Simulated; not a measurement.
# Ir (Fm-3m): relaxation of cell and ions from a Python script

What cell does Ir (Fm-3m) relax to? Aim: a relaxation of cell and ions, for Ir (Fm-3m), run from a script.

The COD entry's cell or inner coordinates are ideal or old and differ from later refinements, so a difference from it is no clean test against experiment.

Computed with an electronic-structure code, driven from Python. Level of theory: DFT LDA, plane waves, PAW.

## Step 1: The structure

The structure is cubic, space group Fm-3m (No. 225). Conventional cell: a = 3.831 Å, b = 3.831 Å, c = 3.831 Å, α = 90.00°, β = 90.00°, γ = 90.00°. Ir (site symmetry m-3m) is surrounded by 12 Ir at 2.71 Å.

No structure file is read: the coordinates are typed or built in the script.

## Step 2: Script

Contents of ir_vcrelax.py:

```python
"""Variable-cell relaxation of Ir."""

import dft as az
from ase import Atoms
from ase.io import write
from ase.neighborlist import neighbor_list
import matplotlib.pyplot as plt
import numpy as np

FILLING = "fermi_dirac"
WIDTH_EV = 0.1
TOLERANCE = 1e-10
FORCE_TOL = 0.03

def edges_and_angles(cell):
    cell = np.asarray(cell)
    a, b, c = np.linalg.norm(cell, axis=1)
    cosines = cell[1] @ cell[2] / (b * c), cell[0] @ cell[2] / (a * c), cell[0] @ cell[1] / (a * b)
    return (a, b, c, *np.degrees(np.arccos(cosines)))

ir = (
    az.Lattice.of([0.0, 1.9156, 1.9156], [1.9156, 0.0, 1.9156], [1.9156, 1.9156, 0.0])
    .atom("Ir", [0.0, 0.0, 0.0])
)

# edges free, angles fixed
calc = ir.calculation()
calc = calc.functional(az.Functional.LDA).basis(38 * az.Ry)
calc = calc.kpoints(14, center="gamma").occupations(FILLING, width=WIDTH_EV)
calc = calc.scf(tolerance=TOLERANCE)
calc = calc.relax(force_tolerance=FORCE_TOL, max_steps=60, fix_cell=["angles"]).density_of_states(energy_step=0.05, method="smearing", broadening_width=0.2, projected=True)
steps = []


def follow(event):
    if event["event"] != "relax_step":
        return
    row = event["data"]
    steps.append(row)
    print(f"step {row['step']:3d}  E = {row['lagrangian_ev']:.5f} eV  largest force component = {row['allowed_force_max_ev_ang']:.4f} eV/A  P = {row['pressure_gpa']:.3f} GPa")


outcome = calc.session().plan(threads=1).execute(on_event=follow)
summary = outcome.report

first, last = steps[0], steps[-1]
symbols = [site.symbol for site in outcome.lattice.sites]
print(f"energy gained {first['lagrangian_ev'] - last['lagrangian_ev']:.4f} eV in {len(steps) - 1} steps")
for label, vectors in (("before", first["cell_ang"]), ("after", outcome.lattice.cell_ang)):
    print(label, "a b c (A) {:.4f} {:.4f} {:.4f}  angles {:.2f} {:.2f} {:.2f}".format(*edges_and_angles(vectors)), f" V = {abs(np.linalg.det(vectors)):.3f} A^3")
print("final stress xx yy zz (GPa, compression positive):", np.round(np.diag(summary["stress_gpa"]), 3) + 0.0)

print("atom   start x y z (A)              end x y z (A)")
for symbol, a, b in zip(symbols, first["positions_ang"], last["positions_ang"]):
    print(f"{symbol:3s}", " ".join(f"{v:8.4f}" for v in a), "  ", " ".join(f"{v:8.4f}" for v in b))

fig, (top, bottom) = plt.subplots(2, 1, sharex=True, figsize=(4.5, 4))
top.plot([s["lagrangian_ev"] - last["lagrangian_ev"] for s in steps], "o-")
top.set_ylabel("E - E(final) (eV)")
bottom.semilogy([max(s["allowed_force_max_ev_ang"], 1e-6) for s in steps], "s-")
bottom.set(xlabel="step", ylabel="largest force (eV/A)")
fig.tight_layout()
fig.savefig("relax.png", dpi=100)

final = Atoms(symbols, positions=last["positions_ang"], cell=outcome.lattice.cell_ang, pbc=True)
i, j, d = neighbor_list("ijd", final, 4.5)
print("neighbours within 1.2 times the shortest distance of each atom (A)")
for atom in range(len(final)):
    near = [m for m in np.argsort(d) if i[m] == atom]
    shell = [m for m in near if d[m] < 1.2 * d[near[0]]]
    print(f"{symbols[atom]}{atom} ({len(shell)}):", ", ".join(f"{symbols[j[m]]} {d[m]:.3f}" for m in shell))

relaxed = Atoms(symbols, positions=[site.position_ang for site in outcome.lattice.sites], cell=outcome.lattice.cell_ang, pbc=True)
write("relaxed.vasp", relaxed, format="vasp")

print("%-22s %14.5f eV" % ("F = E - TS", summary["free_energy_ev"]))
print("%-22s %14.5f eV" % ("E", summary["internal_energy_ev"]))
print("%-22s %14.5f eV" % ("Harris-Foulkes", summary["harris_foulkes_ev"]))
print("%-22s %14.5f eV" % ("Fermi level", summary["fermi_energy_ev"]))

# d-band centre and width over a window about the Fermi level
dos = outcome.density_of_states()
energy = np.asarray(dos.energies_ev) - dos.fermi_ev
window = (energy > -10) & (energy < 3)
for index, site in enumerate(outcome.projected_density_of_states().sites):
    for shell in site.shells:
        if shell.l == 2:
            g = sum(np.sum(part.g_bin_mean_per_ev, axis=0) for part in shell.curves)[window]
            if g.sum() > 1e-6:
                centre = (g * energy[window]).sum() / g.sum()
                width = np.sqrt((g * (energy[window] - centre) ** 2).sum() / g.sum())
                print(f"site {index} {site.species} {shell.label}: centre {centre:.3f} eV, rms width {width:.3f} eV")
```

## Step 3: The calls as engine input

The package turns the script's settings into the engine's input:

```yaml
crystal:
  lattice:
    - [0.0, 1.9156, 1.9156]
    - [1.9156, 0.0, 1.9156]
    - [1.9156, 1.9156, 0.0]
  atoms:
    - { symbol: Ir, position: [0.0, 0.0, 0.0] }
basis:
  ecutwfc: 517.016338673772
kpoints:
  mp_grid:
    grid: [14, 14, 14]
    shift: [0.0, 0.0, 0.0]
hamiltonian:
  xc: lda
scf:
  convergence:
    dr2_threshold: 1.0e-10
  occupations:
    method: fermi_dirac
    width: 0.1
relax:
  f_tol: 0.03
  max_steps: 60
  cell:
    fix: [angles]
output:
  dos:
    de: 0.05
    method:
      smearing:
        sigma: 0.2
    projected: true
```

## Step 4: Running it

On the command line:

```
python ir_vcrelax.py
```

The log of the run:

```text
DeckWarning: crystal.symmetry: narrowed to the stabiliser of the fixed cell quantities (relax.cell.fix) — unitary ops 48 → 12. The narrowing is safe, since a smaller group never makes results wrong: the run goes on under it, on as many k-points as the starting group would need, or more. Excluded: 36 operations that [...]
step   1  E = -11663.40034 eV  largest force component = 0.0000 eV/A  P = -5.790 GPa
step   2  E = -11663.39093 eV  largest force component = 0.0000 eV/A  P = 11.775 GPa
step   3  E = -11663.40417 eV  largest force component = 0.0000 eV/A  P = -0.324 GPa
step   4  E = -11663.40418 eV  largest force component = 0.0000 eV/A  P = 0.010 GPa
step   5  E = -11663.40415 eV  largest force component = 0.0000 eV/A  P = 0.007 GPa
energy gained 0.0038 eV in 4 steps
before a b c (A) 2.7091 2.7091 2.7091  angles 60.00 60.00 60.00  V = 14.059 A^3
after a b c (A) 2.6956 2.6956 2.6956  angles 60.00 60.00 60.00  V = 13.851 A^3
final stress xx yy zz (GPa, compression positive): [0.007 0.007 0.007]
atom   start x y z (A)              end x y z (A)
Ir    0.0000   0.0000   0.0000      0.0000   0.0000   0.0000
neighbours within 1.2 times the shortest distance of each atom (A)
Ir0 (12): Ir 2.696, Ir 2.696, Ir 2.696, Ir 2.696, Ir 2.696, Ir 2.696, Ir 2.696, Ir 2.696, Ir 2.696, Ir 2.696, Ir 2.696, Ir 2.696
F = E - TS               -11663.40415 eV
E                        -11663.37044 eV
Harris-Foulkes           -11663.40415 eV
Fermi level                  26.07517 eV
site 0 Ir 5D: centre -3.061 eV, rms width 2.762 eV
```

(Warnings from the package without file and line, shortened.)

It took 20 s on 1 thread of Arm Neoverse V2, shared host; peak memory 0.49 GiB.

It wrote relaxed.vasp:

```text
Ir
 1.0000000000000000
    -0.0000000000000000    1.9061048949619235    1.9061048949619235
     1.9061048949619235    0.0000000000000000    1.9061048949619235
     1.9061048949619235    1.9061048949619235   -0.0000000000000000
 Ir
   1
Cartesian
  0.0000000000000000  0.0000000000000000  0.0000000000000000
```

## Step 5: The run's own record

The report of the run holds:

```csv
item,value
SCF cycles in all,25
k-points solved,288
plane waves,339
bands,13
valence electrons,17
free energy (eV),-11663.40415
Fermi level (eV),26.075
pressure (GPa; positive when compressed),0.01
```

## Step 6: Path of the relaxation

The steps of the relaxation:

```csv
step,E - E(step 1) (eV/cell),largest force component (eV/Å),pressure (GPa),volume (Å³)
1,0.0000,0.0000,-5.79,14.06
2,0.0094,0.0000,11.77,13.48
3,-0.0038,0.0000,-0.32,13.86
4,-0.0038,0.0000,0.01,13.85
5,-0.0038,0.0000,0.01,13.85
```

Step 1 is the start. Step 5 repeats the geometry before it on a plane-wave basis chosen anew for that cell, so its energy need not be comparable with the rows above. Step 2 was tried and not accepted.

Lengths and angles in the start's conventional setting:

|  | before | after | change |
| --- | --- | --- | --- |
| a (Å) | 3.831 | 3.812 | -0.5 % |
| b (Å) | 3.831 | 3.812 | -0.5 % |
| c (Å) | 3.831 | 3.812 | -0.5 % |
| volume (Å³/atom) | 14.06 | 13.85 | -1.5 % |
| shortest distance (Å) | 2.709 | 2.696 | -0.5 % |
| space group (0.01 Å) | Fm-3m | Fm-3m | same |

## Step 7: What came out

| quantity | value |
| --- | --- |
| free energy | -11663.4041 eV |
| moves of the relaxation | 2 |
| energy gained (ahead of the last change of basis) | 3.8 meV/atom |
| last largest force component | 0.0000 eV/Å |
| relaxed conventional cell | a = 3.812 Å, b = 3.812 Å, c = 3.812 Å, α = 90.00°, β = 90.00°, γ = 90.00° |
| space group at the end | Fm-3m |

**Reading.** Over 2 moves the cell shrank by 1.5 % in volume, and the space group stayed Fm-3m. Reading the output:
- Only differences from the Fermi energy are physical; the zero of the scale is a convention.
- Projections exist only for the shells that the potentials hold, some of them semicore, and samples at single energies can miss narrow peaks.
- Energies along a relaxation are free energies. Rows at an unchanged volume are solved on a plane-wave basis chosen afresh for that cell, so the energy jumps there and such rows are no steps of the walk.
- Edges and angles that the script prints are those of the cell as typed, here a primitive one.
- Of the deposited cell: the entry's cell lengths or inner coordinates differ somewhat from later room-temperature determinations.
- Spin-orbit coupling, which matters for elements this heavy, is left out.
- The density of states is complete only as far up as bands were computed.
- A band centre counts only the states inside the window taken.
